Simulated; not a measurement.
# Sc3NiC4: one candidate structure, part 2 of 3

Aim: relax Sc3NiC4 from this start, structure listed in a database for this formula (Immm, No. 71), and see where it ends.

DFT PBEsol, scalar-relativistic, plane waves, PAW. Earlier steps stand in the parts before.

### Step 3. A loose first relaxation

The input, input.yaml:

```yaml
crystal:
  lattice:
    - [-1.72845045, 2.17730831, 5.93443373]
    - [1.72845045, -2.17730831, 5.93443373]
    - [1.72845045, 2.17730831, -5.93443373]
  atoms:
    - { symbol: Sc, position: [0.18728397, 0.68728397, 0.5] }
    - { symbol: Sc, position: [0.81271603, 0.31271603, 0.5] }
    - { symbol: Sc, position: [0.5, 0.5, 0.0] }
    - { symbol: Ni, position: [0.0, 0.0, 0.0] }
    - { symbol: C, position: [0.45681125, 0.12414103, 0.33267021] }
    - { symbol: C, position: [0.54318875, 0.87585896, 0.66732979] }
    - { symbol: C, position: [0.79147082, 0.12414103, 0.66732979] }
    - { symbol: C, position: [0.20852918, 0.87585896, 0.33267021] }
basis:
  ecutwfc: 420
kpoints:
  mp_grid: { grid: [6, 6, 6] }
hamiltonian:
  xc: pbesol
scf:
  occupations: { method: gaussian, width: 0.1 }
  lower_state_search: "off"
output:
  forces: true
  stress: true
  eigenvalues: true
relax:
  adjacent_minimum: "off"
  f_tol: 0.04
  max_steps: 70
  cell: { stress_tol: 0.4 }
```

Command:

```sh
> dft run input.yaml --threads 1 --pin off --max-ram 2560MiB --backend cpu --events-out ev --progress --plain --runs-dir out
```

The program printed:

```text
Warning: RAYON_NUM_THREADS=1 ignored (pool sized by the plan → 1); use --threads N
basis.fft_grid_basis auto: the FFT boxes are laid along the combinations [[1, 0, 1], [0, 1, 1], [0, 0, 1]] of the cell's own vectors, 4.355, 3.457 and 6.553 Å long. The dense box has 30×24×45 points. Along the cell's own vectors, as sized, it would have 45×45×45, 2.81 times as many. Of the 8 symmetry operations that the crystal satisfies within crystal.symmetry.tolerance (time reversal apart; of a slab, those that keep its plane) the dense box along the cell's own vectors carries 8, and the one as laid loses 6 of those. basis.fft_grid_basis: typed keeps the cell's own vectors: state it where this run's energies or levels are differenced outside the engine with another run's, or held beside a run that keeps those vectors.
Engine: dft, aarch64-unknown-linux-gnu
Pseudopotentials: kind: paw
Pseudopotential: Sc, paw, valence charge 11, recommended cutoff 420 eV (normal), Sc.paw
Pseudopotential: Ni, paw, valence charge 18, recommended cutoff 420 eV (normal), Ni.paw
Pseudopotential: C, paw, valence charge 4, recommended cutoff 420 eV (normal), C.paw
Functional definition: PBEsol
  exchange = pbesol_x
  correlation = pbesol_c
Crystal: 8 atoms, lattice volume = 89.334 Å³
Basis set: ecut = 420 eV, 1725 PW (Γ), FFT grids on a1+a3, a2+a3, a3, exchange–correlation on 60×48×90 points (8 copies of the dense FFT grid, shifted against one another)
Bands: 42, of which v1, the nominal top of the filled ones, is band 34 counted from 1 (33 counted from 0)
Symmetry: 8 space group operations
Space group: Immm (ITA 71), of the structure as read, at distance tolerance 4.5e-5 Å
k-points: 46 of 216
Non-local potential: Sc, projectors of the file, l = 0: 3, l = 1: 2, l = 2: 3, l = 3: 1
Non-local potential: Ni, projectors of the file, l = 0: 3, l = 1: 2, l = 2: 3, l = 3: 1
Non-local potential: C, projectors of the file, l = 0: 2, l = 1: 2, l = 2: 1
PAW form: soft (Blöchl's): semilocal exchange-correlation on the pseudo side does not see the compensation charge
PAW frozen core: Sc, regenerated for the run's functional, and the local potential with it (the file was generated under x = pbe(κ = 0.804, μ = 0.2195149727645171), c = pbe(β = 0.06672455060314922))
PAW frozen core: Ni, regenerated for the run's functional, and the local potential with it (the file was generated under x = pbe(κ = 0.804, μ = 0.2195149727645171), c = pbe(β = 0.06672455060314922))
PAW frozen core: C, regenerated for the run's functional, and the local potential with it (the file was generated under x = pbe(κ = 0.804, μ = 0.2195149727645171), c = pbe(β = 0.06672455060314922))
PAW one-centre angular grid: Sc, 590 points (default); XC on 64 Gauss nodes
PAW one-centre angular grid: Ni, 590 points (default); XC on 64 Gauss nodes
PAW one-centre angular grid: C, 110 points (default); XC on 64 Gauss nodes
Initial density: superposition of atomic densities (neutral atoms: chi_scale 0, normalization atom), corrected by the library's trained network
Initial wavefunctions: pseudopotential atomic-orbital guess
Functional: x = pbesol(κ = 0.804, μ = 0.12345679012345678), c = pbesol(β = 0.046)
SCF iter   1: F=—  HF=-13129.962852 eV  |F-HF|=—  |Δ(HF+E_count)|=         —  Δρ=1.46e-2  dr2=1.42e-1  ethr=1.77e-3  ⟨swp⟩=4.5  Hψ=6684  notcnv=0
preconditioner: auto → Kerker (q_TF=auto, 2.601 Å⁻¹)  [metal: Δε(μ)=0.128 eV  Ē_g=14.888 eV  σ=0.100 eV  W_gap=0.48  n_scr=32 (ndim 8)  ℏωp=28.6 eV  f_vac=0.000  D(μ)=1.29/eV (n_scr^D=6)]
SCF iter   2: F=—  HF=-13129.936653 eV  |F-HF|=—  |Δ(HF+E_count)|=   2.62e-2  Δρ=4.45e-3  dr2=2.13e-2  ethr=2.12e-4  ⟨swp⟩=2.1  Hψ=2853  notcnv=0  defer=48
SCF iter   3: F=—  HF=-13129.931714 eV  |F-HF|=—  |Δ(HF+E_count)|=   4.94e-3  Δρ=1.21e-3  dr2=1.84e-3  ethr=3.18e-5  ⟨swp⟩=2.0  Hψ=2506  notcnv=0  defer=48
SCF iter   4: F=—  HF=-13129.931405 eV  |F-HF|=—  |Δ(HF+E_count)|=   3.09e-4  Δρ=4.02e-4  dr2=1.78e-4  ethr=2.75e-6  ⟨swp⟩=2.0  Hψ=2469  notcnv=0  defer=48
SCF iter   5: F=—  HF=-13129.931386 eV  |F-HF|=—  |Δ(HF+E_count)|=   1.89e-5  Δρ=8.31e-5  dr2=1.01e-5  ethr=2.66e-7  ⟨swp⟩=2.0  Hψ=2086  notcnv=0  defer=48
SCF iter   6: F=—  HF=-13129.931375 eV  |F-HF|=—  |Δ(HF+E_count)|=   1.18e-5  Δρ=2.26e-5  dr2=5.12e-7  ethr=1.51e-8  ⟨swp⟩=2.1  Hψ=2423  notcnv=0  defer=52
SCF iter   7: F=-13129.931374 eV  HF=-13129.931375 eV  |F-HF|=7.81e-8  |Δ(HF+E_count)|=   8.89e-8  Δρ=9.82e-6  dr2=7.45e-8  ethr=1.49e-10  ⟨swp⟩=9.7  Hψ=8431  notcnv=0
SCF 1 converged in 7 iterations: F = -13129.931374 eV  dr2 = 7.45e-8
relax step   1: F+E_penalty+E_count = -13129.93137448 eV  Δ(F+E_penalty+E_count) = +0.000e0 eV  max|allowed force component| = 1.380e-1 eV/Å  Δτ_max = 0.0000 Å  P = -5.167 GPa  Ω = 89.334 Å³  (7 SCF iters, dr2 threshold 1.00e-7 eV, accepted)
Crystal: 8 atoms, lattice volume = 86.788 Å³
Basis set: ecut = 420 eV, 1705 PW (Γ), FFT grids on a1+a3, a2+a3, a3, exchange–correlation on 60×48×90 points (8 copies of the dense FFT grid, shifted against one another)
Initial density: handed on by an earlier stage of this run
Initial wavefunctions: those handed on with the density
iter 1 solved again at ethr=1.75e-4 eV; its pass at ethr=3.10e-3 eV (dr2=1.17e-1 eV) is discarded
SCF iter   1: F=—  HF=-13129.985148 eV  |F-HF|=—  |Δ(HF+E_count)|=         —  Δρ=1.19e-2  dr2=1.20e-1  ethr=1.75e-4  ⟨swp⟩=1.0  Hψ=9745  notcnv=0
preconditioner: auto → Kerker (q_TF=auto, 2.613 Å⁻¹)  [metal: Δε(μ)=0.092 eV  Ē_g=15.004 eV  σ=0.100 eV  W_gap=0.45  n_scr=32 (ndim 8)  ℏωp=29.0 eV  f_vac=0.000  D(μ)=1.83/eV (n_scr^D=10)]
SCF iter   2: F=—  HF=-13129.976057 eV  |F-HF|=—  |Δ(HF+E_count)|=   9.09e-3  Δρ=3.74e-3  dr2=1.74e-2  ethr=1.75e-4  ⟨swp⟩=1.8  Hψ=2089  notcnv=0
SCF iter   3: F=—  HF=-13129.973775 eV  |F-HF|=—  |Δ(HF+E_count)|=   2.28e-3  Δρ=1.39e-3  dr2=2.39e-3  ethr=2.60e-5  ⟨swp⟩=1.6  Hψ=1988  notcnv=0
SCF iter   4: F=—  HF=-13129.973564 eV  |F-HF|=—  |Δ(HF+E_count)|=   2.11e-4  Δρ=3.32e-4  dr2=7.50e-5  ethr=3.57e-6  ⟨swp⟩=1.8  Hψ=2080  notcnv=0
SCF iter   5: F=—  HF=-13129.973537 eV  |F-HF|=—  |Δ(HF+E_count)|=   2.77e-5  Δρ=7.88e-5  dr2=3.89e-6  ethr=1.12e-7  ⟨swp⟩=2.0  Hψ=3158  notcnv=0
SCF iter   6: F=-13129.973537 eV  HF=-13129.973537 eV  |F-HF|=1.07e-7  |Δ(HF+E_count)|=   2.70e-8  Δρ=2.18e-5  dr2=5.06e-7  ethr=1.19e-9  ⟨swp⟩=6.9  Hψ=8696  notcnv=0
SCF 2 converged in 6 iterations: F = -13129.973537 eV  dr2 = 5.06e-7
relax step   2: F+E_penalty+E_count = -13129.97353652 eV  Δ(F+E_penalty+E_count) = -4.216e-2 eV  max|allowed force component| = 1.043e-1 eV/Å  Δτ_max = 0.0038 Å  P = +0.047 GPa  Ω = 86.788 Å³  energy of the carried Pulay correction = +3.703e-3 eV  (6 SCF iters, dr2 threshold 8.00e-7 eV, accepted)
Crystal: 8 atoms, lattice volume = 86.838 Å³
iter 1 solved again at ethr=2.04e-6 eV; its pass at ethr=3.10e-3 eV (dr2=1.36e-3 eV) is discarded
SCF iter   1: F=—  HF=-13129.978576 eV  |F-HF|=—  |Δ(HF+E_count)|=         —  Δρ=1.62e-3  dr2=1.40e-3  ethr=2.04e-6  ⟨swp⟩=2.4  Hψ=9924  notcnv=0
preconditioner: auto → Kerker (q_TF=auto, 2.613 Å⁻¹)  [metal: Δε(μ)=0.102 eV  Ē_g=15.005 eV  σ=0.100 eV  W_gap=0.43  n_scr=32 (ndim 8)  ℏωp=29.0 eV  f_vac=0.000  D(μ)=1.46/eV (n_scr^D=6)]
SCF iter   2: F=—  HF=-13129.978396 eV  |F-HF|=—  |Δ(HF+E_count)|=   1.81e-4  Δρ=6.03e-4  dr2=2.92e-4  ethr=2.04e-6  ⟨swp⟩=2.0  Hψ=2071  notcnv=0
SCF iter   3: F=—  HF=-13129.978320 eV  |F-HF|=—  |Δ(HF+E_count)|=   7.56e-5  Δρ=2.00e-4  dr2=4.59e-5  ethr=4.36e-7  ⟨swp⟩=2.1  Hψ=2325  notcnv=0
SCF iter   4: F=—  HF=-13129.978309 eV  |F-HF|=—  |Δ(HF+E_count)|=   1.06e-5  Δρ=1.09e-4  dr2=1.37e-5  ethr=6.85e-8  ⟨swp⟩=2.0  Hψ=2609  notcnv=0
iter 5 did not close the SCF: its close was put off for the readings that it lacked (scf_convergence_deferred on its scf_iter line)
SCF iter   5: F=-13129.978308 eV  HF=-13129.978308 eV  |F-HF|=2.46e-7  |Δ(HF+E_count)|=   1.44e-6  Δρ=1.38e-5  dr2=2.12e-7  ethr=2.04e-8  ⟨swp⟩=1.9  Hψ=2008  notcnv=0
SCF iter   6: F=-13129.978308 eV  HF=-13129.978308 eV  |F-HF|=1.11e-8  |Δ(HF+E_count)|=   9.62e-9  Δρ=5.39e-6  dr2=2.93e-8  ethr=3.17e-10  ⟨swp⟩=3.0  Hψ=6932  notcnv=0
SCF 3 converged in 6 iterations: F = -13129.978308 eV  dr2 = 2.93e-8
relax step   3: F+E_penalty+E_count = -13129.97830787 eV  Δ(F+E_penalty+E_count) = -4.771e-3 eV  max|allowed force component| = 5.206e-2 eV/Å  Δτ_max = 0.0063 Å  P = +0.061 GPa  Ω = 86.838 Å³  energy of the carried Pulay correction = +3.629e-3 eV  (6 SCF iters, dr2 threshold 8.00e-7 eV, accepted)
Crystal: 8 atoms, lattice volume = 86.870 Å³
iter 1 solved again at ethr=2.25e-6 eV; its pass at ethr=3.10e-3 eV (dr2=1.51e-3 eV) is discarded
SCF iter   1: F=—  HF=-13129.978827 eV  |F-HF|=—  |Δ(HF+E_count)|=         —  Δρ=1.16e-3  dr2=1.46e-3  ethr=2.25e-6  ⟨swp⟩=1.4  Hψ=7479  notcnv=0
preconditioner: auto → Resta (q_TF=auto, 2.613 Å⁻¹)  ε∞=4.7  [insulator: Δε(μ)=0.120 eV  Ē_g=15.003 eV  σ=0.100 eV  W_gap=0.51  n_scr=32 (ndim 8)  ℏωp=29.0 eV  f_vac=0.000  D(μ)=1.51/eV (n_scr^D=6)  ε∞_Penn≈4.7]
SCF iter   2: F=—  HF=-13129.978706 eV  |F-HF|=—  |Δ(HF+E_count)|=   1.21e-4  Δρ=4.12e-4  dr2=2.43e-4  ethr=2.18e-6  ⟨swp⟩=1.0  Hψ=1933  notcnv=0
preconditioner: auto → Kerker (q_TF=auto, 2.613 Å⁻¹)  [metal: Δε(μ)=0.116 eV  Ē_g=15.004 eV  σ=0.100 eV  W_gap=0.50  n_scr=32 (ndim 8)  ℏωp=29.0 eV  f_vac=0.000  D(μ)=1.51/eV (n_scr^D=6)]
SCF iter   3: F=—  HF=-13129.978688 eV  |F-HF|=—  |Δ(HF+E_count)|=   1.82e-5  Δρ=5.31e-4  dr2=2.25e-4  ethr=3.62e-7  ⟨swp⟩=2.0  Hψ=2213  notcnv=0
SCF iter   4: F=—  HF=-13129.978670 eV  |F-HF|=—  |Δ(HF+E_count)|=   1.77e-5  Δρ=7.27e-5  dr2=5.38e-6  ethr=3.35e-7  ⟨swp⟩=1.5  Hψ=1978  notcnv=0
SCF iter   5: F=—  HF=-13129.978671 eV  |F-HF|=—  |Δ(HF+E_count)|=   7.71e-7  Δρ=1.25e-5  dr2=2.45e-7  ethr=8.03e-9  ⟨swp⟩=2.0  Hψ=2524  notcnv=0
SCF iter   6: F=-13129.978671 eV  HF=-13129.978671 eV  |F-HF|=3.57e-8  |Δ(HF+E_count)|=   4.96e-8  Δρ=6.76e-6  dr2=4.05e-8  ethr=2.53e-10  ⟨swp⟩=4.8  Hψ=7257  notcnv=0
SCF 4 converged in 6 iterations: F = -13129.978671 eV  dr2 = 4.05e-8
relax step   4: F+E_penalty+E_count = -13129.97867113 eV  Δ(F+E_penalty+E_count) = -3.633e-4 eV  max|allowed force component| = 3.233e-2 eV/Å  Δτ_max = 0.0053 Å  P = -0.021 GPa  Ω = 86.870 Å³  energy of the carried Pulay correction = +3.581e-3 eV  (6 SCF iters, dr2 threshold 1.69e-7 eV, accepted)
Initial wavefunctions: pseudopotential atomic-orbital guess (no wavefunctions were taken with the density)
iter 1 solved again at ethr=1.59e-7 eV; its pass at ethr=3.10e-3 eV (dr2=1.06e-4 eV) is discarded
SCF iter   1: F=—  HF=-13129.975485 eV  |F-HF|=—  |Δ(HF+E_count)|=         —  Δρ=1.01e-4  dr2=1.65e-6  ethr=1.59e-7  ⟨swp⟩=3.5  Hψ=11207  notcnv=0
preconditioner: auto → Kerker (q_TF=auto, 2.613 Å⁻¹)  [metal: Δε(μ)=0.114 eV  Ē_g=15.004 eV  σ=0.100 eV  W_gap=0.48  n_scr=32 (ndim 8)  ℏωp=29.0 eV  f_vac=0.000  D(μ)=1.50/eV (n_scr^D=6)]
SCF iter   2: F=—  HF=-13129.975486 eV  |F-HF|=—  |Δ(HF+E_count)|=   7.99e-7  Δρ=5.28e-5  dr2=3.62e-7  ethr=2.47e-9  ⟨swp⟩=2.3  Hψ=2821  notcnv=0
SCF iter   3: F=—  HF=-13129.975487 eV  |F-HF|=—  |Δ(HF+E_count)|=   4.87e-7  Δρ=6.47e-6  dr2=1.48e-8  ethr=5.40e-10  ⟨swp⟩=2.0  Hψ=2727  notcnv=0
iter 4 did not close the SCF: its close was put off for the readings that it lacked (scf_convergence_deferred on its scf_iter line)
SCF iter   4: F=-13129.975487 eV  HF=-13129.975487 eV  |F-HF|=2.22e-9  |Δ(HF+E_count)|=   3.03e-9  Δρ=1.87e-6  dr2=2.22e-9  ethr=2.21e-11  ⟨swp⟩=2.0  Hψ=2376  notcnv=0
iter 5 did not close the SCF: its close was put off for the readings that it lacked (scf_convergence_deferred on its scf_iter line)
SCF iter   5: F=-13129.975487 eV  HF=-13129.975487 eV  |F-HF|=2.15e-10  |Δ(HF+E_count)|=  1.69e-10  Δρ=5.45e-7  dr2=2.57e-10  ethr=3.31e-12  ⟨swp⟩=2.0  Hψ=2146  notcnv=0
SCF iter   6: F=-13129.975487 eV  HF=-13129.975487 eV  |F-HF|=2.36e-11  |Δ(HF+E_count)|=  2.36e-11  Δρ=1.30e-7  dr2=2.01e-11  ethr=1.00e-12  ⟨swp⟩=2.2  Hψ=5669  notcnv=0
SCF 5 converged in 6 iterations: F = -13129.975487 eV  dr2 = 2.01e-11
relax step   5: F+E_penalty+E_count = -13129.97548661 eV  Δ(F+E_penalty+E_count) = +3.185e-3 eV  max|allowed force component| = 3.204e-2 eV/Å  Δτ_max = 0.0000 Å  P = -0.071 GPa  Ω = 86.870 Å³  stress off target by 1.87e-1 GPa  SCF on the basis re-selected at this cell (its energy is not comparable with the rows above)  (6 SCF iters)
basis re-selected at this cell: Δ(F+E_penalty+E_count) = +3.185e-3 eV, ΔP = -0.050 GPa vs the last step (what re-selecting the basis moved, of the pressure what is left beyond the Pulay correction that the steps carried, after the strain that the cell walked since its last selection, with what the two solves' SCF thresholds leave and, on support functions, any second-order correction that the steps lacked; it is no measure of the basis error at this ecutwfc). This SCF's stress stands 1.87e-1 GPa from its target on what of the cell is left free (relax.cell.stress_tol is 4.00e-1 GPa) and its largest allowed force component is 3.20e-2 eV/Å (relax.f_tol is 4.00e-2 eV/Å): within both
SCF converged after 6 iterations
Free energy (F): -13129.975487 eV
Harris-Foulkes:  -13129.975487 eV  (|F-HF|=2.36e-11)
Internal energy: -13129.967988 eV  (E = F + TS)
E sigma→0 (E₀):  -13129.971738 eV
Entropy (-TS):   -0.007498 eV (-0.937 meV/atom)
Fermi energy:    13.649948 eV
--- Per-component energies (eV) ---
  E_band       = -629.223686
  E_kinetic    = 1432.082267
  E_local      = -7042.652896  (includes V_loc(G=0)·N_el)
  E_nonlocal   = 985.735225
  E_hartree    = 2813.081221
  E_xc         = -593.378023
  E_vxc        = -743.184551  (∫ρ·V_xc dr)
  E_paw        = -4765.822933  (= ΣΔE_a)
  E_vpaw       = -887.367004  (= ΣTr[D̂ρ^β])
  E_aug_tail   = 0.000534  (compensation charges beyond the density's cutoff)
  E_ewald      = -5959.682149
  E_core_change = 0.668766  (= ΣΔE_core)
  E_smearing   = -0.007498  (= −TS)
  E_closure    = -0.000000  (closes the sum)
  Σ components = -13129.975487   (vs F -13129.975487, Δ=0.00e0)
--- Forces (eV/Å), atoms counted from 1 ---
  atom   1  Sc     0.00000000     0.00000000    -0.02147466
  atom   2  Sc     0.00000000     0.00000000     0.02147466
  atom   3  Sc     0.00000000     0.00000000     0.00000000
  atom   4  Ni     0.00000000     0.00000000     0.00000000
  atom   5  C      0.00000000    -0.03204290     0.00490162
  atom   6  C      0.00000000     0.03204290    -0.00490162
  atom   7  C      0.00000000     0.03204290     0.00490162
  atom   8  C      0.00000000    -0.03204290    -0.00490162
  max |Σ_I F_I| component: 3.47e-18 eV/Å
--- Stress (GPa, compression-positive) ---
       -0.126236       0.000000       0.000000
        0.000000       0.100061       0.000000
        0.000000       0.000000      -0.187174
  P = ⅓ Tr σ = -0.0711 GPa (-0.711 kbar)
--- Band table (eV; the first three rows and the last of 46) ---
  k-point 0: bands = ["-89.9443", "-50.6751", "-50.5495", "-50.1924", "-34.8105", "-34.7266", "-34.6123", "-13.7426", "-13.7399", "-13.6223", "-13.5957", "-13.5080", "-13.5024", "-13.4123", "-13.3804", "-13.2299", "-1.2719", "0.0499", "6.3138", "6.6536", "6.8620", "7.0056", "8.2735", "9.4424", "10.3127", "10.4021", "10.4251", "10.5755", "11.4469", "11.6015", "11.8268", "13.5402", "13.9029", "14.1771", "14.2227", "14.5502", "14.6496", "15.3460", "16.4576", "17.0608", "17.1399", "18.0581"]
  k-point 1: bands = ["-89.9443", "-50.6750", "-50.5494", "-50.1930", "-34.7960", "-34.7328", "-34.6089", "-13.8109", "-13.6892", "-13.6740", "-13.5637", "-13.5524", "-13.4760", "-13.4578", "-13.3929", "-13.2484", "-0.9547", "0.0242", "5.4782", "6.0366", "7.3226", "8.3451", "8.5538", "9.2455", "9.4257", "10.3113", "10.6439", "10.8629", "11.3656", "11.5363", "11.9155", "12.8516", "13.3741", "13.6342", "14.7311", "14.9049", "15.2640", "15.8749", "16.9395", "17.0216", "17.5978", "17.9491"]
  k-point 2: bands = ["-89.9442", "-50.6750", "-50.5493", "-50.1941", "-34.7665", "-34.7452", "-34.6029", "-13.8101", "-13.7761", "-13.7000", "-13.6709", "-13.5996", "-13.4652", "-13.4484", "-13.3955", "-13.2440", "-0.3559", "-0.1120", "4.7041", "5.9252", "8.2217", "8.4042", "8.7115", "9.1376", "9.7156", "10.0797", "10.6997", "10.7727", "11.0447", "11.3861", "12.3736", "12.5557", "12.8627", "13.3556", "14.5753", "15.0241", "16.1758", "16.3964", "16.8889", "16.9518", "17.3421", "17.5688"]
  k-point 45: bands = ["-89.9443", "-50.6751", "-50.5495", "-50.1924", "-34.8047", "-34.7346", "-34.6102", "-13.7762", "-13.6941", "-13.6118", "-13.5655", "-13.4918", "-13.4634", "-13.4350", "-13.4210", "-13.2803", "-0.9599", "-0.3050", "6.1630", "6.3706", "6.8172", "7.9388", "7.9798", "9.2046", "10.1274", "10.3454", "10.6431", "10.7609", "11.8065", "11.8624", "11.9619", "12.5058", "13.3278", "13.3620", "14.5247", "15.9162", "15.9683", "16.0656", "16.1062", "16.3945", "16.6617", "17.3585"]
--- Relaxed structure (4 steps of the walk, 4 accepted, 1 SCFs on fresh bases) ---
  F+E_penalty+E_count = -13129.97548661 eV   max|allowed force component| = 3.204e-2 eV/Å   (the final SCF, on the basis selected at the relaxed cell)
  cell:  # Å, volume = 86.8704 Å³
    - [-1.7097562374502786, 2.1614769257946573, 5.876611338320336]
    - [1.7097562374502786, -2.1614769257946573, 5.876611338320336]
    - [1.7097562374502786, 2.1614769257946573, -5.876611338320336]
  atoms:
    - { symbol: Sc, position: [0.1877846490351935, 0.6877846490351934, 0.5] }
    - { symbol: Sc, position: [0.8122153509648066, 0.3122153509648065, 0.49999999999999994] }
    - { symbol: Sc, position: [0.5, 0.49999999999999994, 1.8868259514242484e-17] }
    - { symbol: Ni, position: [1.2045241006375039e-20, -3.3808838099522234e-17, -6.224441019132307e-21] }
    - { symbol: C, position: [0.45524982666973185, 0.12328240637920043, 0.33196742029053133] }
    - { symbol: C, position: [0.5447501733302681, 0.8767175936207995, 0.6680325797094686] }
    - { symbol: C, position: [0.791314986088669, 0.1232824063792005, 0.6680325797094687] }
    - { symbol: C, position: [0.20868501391133074, 0.8767175936207994, 0.3319674202905314] }
```

Wall time 53 s (1 thread of Arm Neoverse V1, shared host); peak memory 0.43 GiB.

The steps of the relaxation:

| step | energy from step 1 (eV/cell) | largest force component (eV/Å) | pressure (GPa) | volume (Å³) |
| --- | --- | --- | --- | --- |
| 1 | 0.0000 | 0.1380 | -5.17 | 89.33 |
| 2 | -0.0422 | 0.1043 | 0.05 | 86.79 |
| 3 | -0.0469 | 0.0521 | 0.06 | 86.84 |
| 4 | -0.0473 | 0.0323 | -0.02 | 86.87 |
| 5 | -0.0441 | 0.0320 | -0.07 | 86.87 |

Step 1 is the start. Step 5 repeats the geometry before it on a plane-wave basis chosen anew for that cell, so its energy need not be comparable with the rows above.

Lengths and angles in the start's conventional setting:

|  | before | after | change |
| --- | --- | --- | --- |
| a (Å) | 3.457 | 3.420 | -1.1 % |
| b (Å) | 4.355 | 4.323 | -0.7 % |
| c (Å) | 11.869 | 11.753 | -1.0 % |
| volume (Å³/atom) | 11.17 | 10.86 | -2.8 % |
| shortest distance (Å) | 1.457 | 1.453 | -0.3 % |
| space group (0.01 Å) | Immm | Immm | same |

Forces and stress were held to the start's 8 operations: a distortion of lower symmetry was not tested.

(Part 2 of 3 ends here.)
